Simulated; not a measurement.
# Molecular dynamics of Ag7O12

Input:

```yaml
accuracy: low
crystal:
  lattice:
    - [0.0, 5.00208, 5.00208]
    - [5.00208, 0.0, 5.00208]
    - [5.00208, 5.00208, 0.0]
  atoms:
    - { symbol: Ag, position: [0.125, 0.125, 0.125] }
    - { symbol: Ag, position: [0.625, 0.125, 0.125] }
    - { symbol: Ag, position: [0.125, 0.125, 0.625] }
    - { symbol: Ag, position: [0.125, 0.625, 0.125] }
    - { symbol: O, position: [0.75, 0.25, 0.25] }
    - { symbol: O, position: [0.0, 0.5, 0.0] }
    - { symbol: O, position: [0.25, 0.75, 0.25] }
    - { symbol: O, position: [0.0, 0.0, 0.5] }
    - { symbol: O, position: [0.5, 0.0, 0.0] }
    - { symbol: O, position: [0.25, 0.25, 0.75] }
    - { symbol: Ag, position: [0.125, 0.625, 0.625] }
    - { symbol: Ag, position: [0.625, 0.625, 0.125] }
    - { symbol: Ag, position: [0.625, 0.125, 0.625] }
    - { symbol: O, position: [0.25, 0.75, 0.75] }
    - { symbol: O, position: [0.5, 0.0, 0.5] }
    - { symbol: O, position: [0.75, 0.25, 0.75] }
    - { symbol: O, position: [0.5, 0.5, 0.0] }
    - { symbol: O, position: [0.0, 0.5, 0.5] }
    - { symbol: O, position: [0.75, 0.75, 0.25] }
basis:
  ecutwfc: 420.0
kpoints:
  mp_grid: { grid: [2, 2, 2] }
hamiltonian:
  xc: pbesol
scf:
  occupations: { method: fermi_dirac, width: 0.05 }
  lower_state_search: "off"
md:
  timestep: 1
  n_steps: 400
  ensemble: nve
  temperature: 1800.0
  initial_velocities: maxwell_boltzmann
  seed: 825048
```

Run as:

```bash
$ dft run input.yaml --threads 2 --pin off --max-ram 5120MiB --backend cpu --events-out ev --progress --plain --runs-dir out
```

It starts from an unrelaxed structure (largest force component 0.73 eV/Å).

Output, in part (step lines):

```
md step     0: t =     0.00 fs  T =  1800.0 K  F+E_penalty+E_count = -59349.35238020 eV  E_kin = 4.188024 eV  conserved = -59345.16435623 eV  (9 SCF iters)
md step     1: t =     1.00 fs  T =  1813.0 K  F+E_penalty+E_count = -59349.38282861 eV  E_kin = 4.218385 eV  conserved = -59345.16444373 eV  (9 SCF iters)
md step     2: t =     2.00 fs  T =  1817.3 K  F+E_penalty+E_count = -59349.39284600 eV  E_kin = 4.228328 eV  conserved = -59345.16451824 eV  (9 SCF iters)
md step     3: t =     3.00 fs  T =  1812.5 K  F+E_penalty+E_count = -59349.38161126 eV  E_kin = 4.217037 eV  conserved = -59345.16457431 eV  (9 SCF iters)
md step     4: t =     4.00 fs  T =  1798.3 K  F+E_penalty+E_count = -59349.34861483 eV  E_kin = 4.184007 eV  conserved = -59345.16460820 eV  (8 SCF iters)
md step     5: t =     5.00 fs  T =  1774.7 K  F+E_penalty+E_count = -59349.29371373 eV  E_kin = 4.129097 eV  conserved = -59345.16461701 eV  (5 SCF iters)
md step     6: t =     6.00 fs  T =  1741.8 K  F+E_penalty+E_count = -59349.21717618 eV  E_kin = 4.052578 eV  conserved = -59345.16459826 eV  (4 SCF iters)
md step     7: t =     7.00 fs  T =  1699.9 K  F+E_penalty+E_count = -59349.11972319 eV  E_kin = 3.955174 eV  conserved = -59345.16454891 eV  (4 SCF iters)
[... lines left out ...]
md step   400: t =   400.00 fs  T =  1720.1 K  F+E_penalty+E_count = -59349.16491081 eV  E_kin = 4.002228 eV  conserved = -59345.16268322 eV  (11 SCF iters)
```

The steps, from the saved trajectory:

| time (fs) | T (K) | potential energy less start (eV) | conserved less start (meV/atom) |
| --- | --- | --- | --- |
| 0 | 1800 | 0.000 | 0.00 |
| 13 | 1307 | 1.147 | 0.05 |
| 26 | 978 | 1.914 | 0.08 |
| 39 | 1265 | 1.245 | 0.02 |
| 52 | 1128 | 1.565 | 0.04 |
| 65 | 885 | 2.130 | 0.06 |
| 78 | 977 | 1.915 | 0.03 |
| 91 | 983 | 1.903 | 0.06 |
| 104 | 867 | 2.170 | 0.03 |
| 117 | 623 | 2.741 | 0.11 |
| 130 | 1029 | 1.795 | 0.01 |
| 143 | 1056 | 1.731 | 0.05 |
| 156 | 1091 | 1.650 | 0.05 |
| 169 | 1216 | 1.357 | -0.07 |
| 182 | 1309 | 1.142 | -0.03 |
| 195 | 1385 | 0.965 | 0.01 |
| 208 | 883 | 2.136 | 0.09 |
| 221 | 999 | 1.864 | 0.04 |
| 234 | 1000 | 1.862 | 0.06 |
| 247 | 1172 | 1.462 | 0.06 |
| 260 | 1589 | 0.492 | 0.05 |
| 273 | 1603 | 0.466 | 0.38 |
| 286 | 1559 | 0.560 | -0.11 |
| 299 | 1317 | 1.127 | 0.17 |
| 312 | 1695 | 0.252 | 0.38 |
| 325 | 2074 | -0.636 | 0.06 |
| 338 | 1963 | -0.377 | 0.09 |
| 351 | 2332 | -1.246 | -0.43 |
| 364 | 2251 | -1.050 | 0.00 |
| 377 | 1725 | 0.178 | 0.18 |
| 390 | 1736 | 0.170 | 1.11 |

All steps were run. The conserved energy stayed within 1.2 meV per atom of its start (net change 0.088 meV per atom), so there is no drift, though single steps change it by up to 20 meV in the whole system, a sign of fast motions only just resolved. A run of 0.4 ps of so small a system gives no equilibrium averages. Limits of this set-up: coarse k mesh, odd electron count without spin, no spin, though dangling bonds at a vacancy may carry it, a small cell, in which the defect meets its images, a typed lattice constant that wasn't relaxed here, low accuracy level.

Mean squared displacements from the first frame to the last, about the centre of mass: Ag 0.13 Å², O 2.56 Å².

Last frame:

```xyz
19
Lattice="0.0000 5.0021 5.0021 5.0021 0.0000 5.0021 5.0021 5.0021 0.0000" Properties=species:S:1:pos:R:3
Ag 0.963 1.193 1.206
Ag 1.206 3.919 3.499
Ag 3.974 3.267 1.631
Ag 3.814 1.391 3.573
O 2.705 4.933 4.744
O 2.793 -0.368 2.902
O 4.676 2.863 4.532
O 2.472 2.602 0.024
O -0.298 2.724 2.453
O 5.076 5.130 2.848
Ag 6.216 3.853 4.107
Ag 3.588 3.806 6.107
Ag 3.814 6.371 3.883
O 7.888 5.625 5.939
O 2.759 6.940 1.749
O 5.196 5.302 6.544
O 2.358 2.465 2.287
O 5.222 1.042 0.401
O 5.425 5.491 8.937
```

Run time: 8.4 min on 2 threads of AMD EPYC 9R05 (Zen 5), on a shared host, peak memory 0.92 GiB.
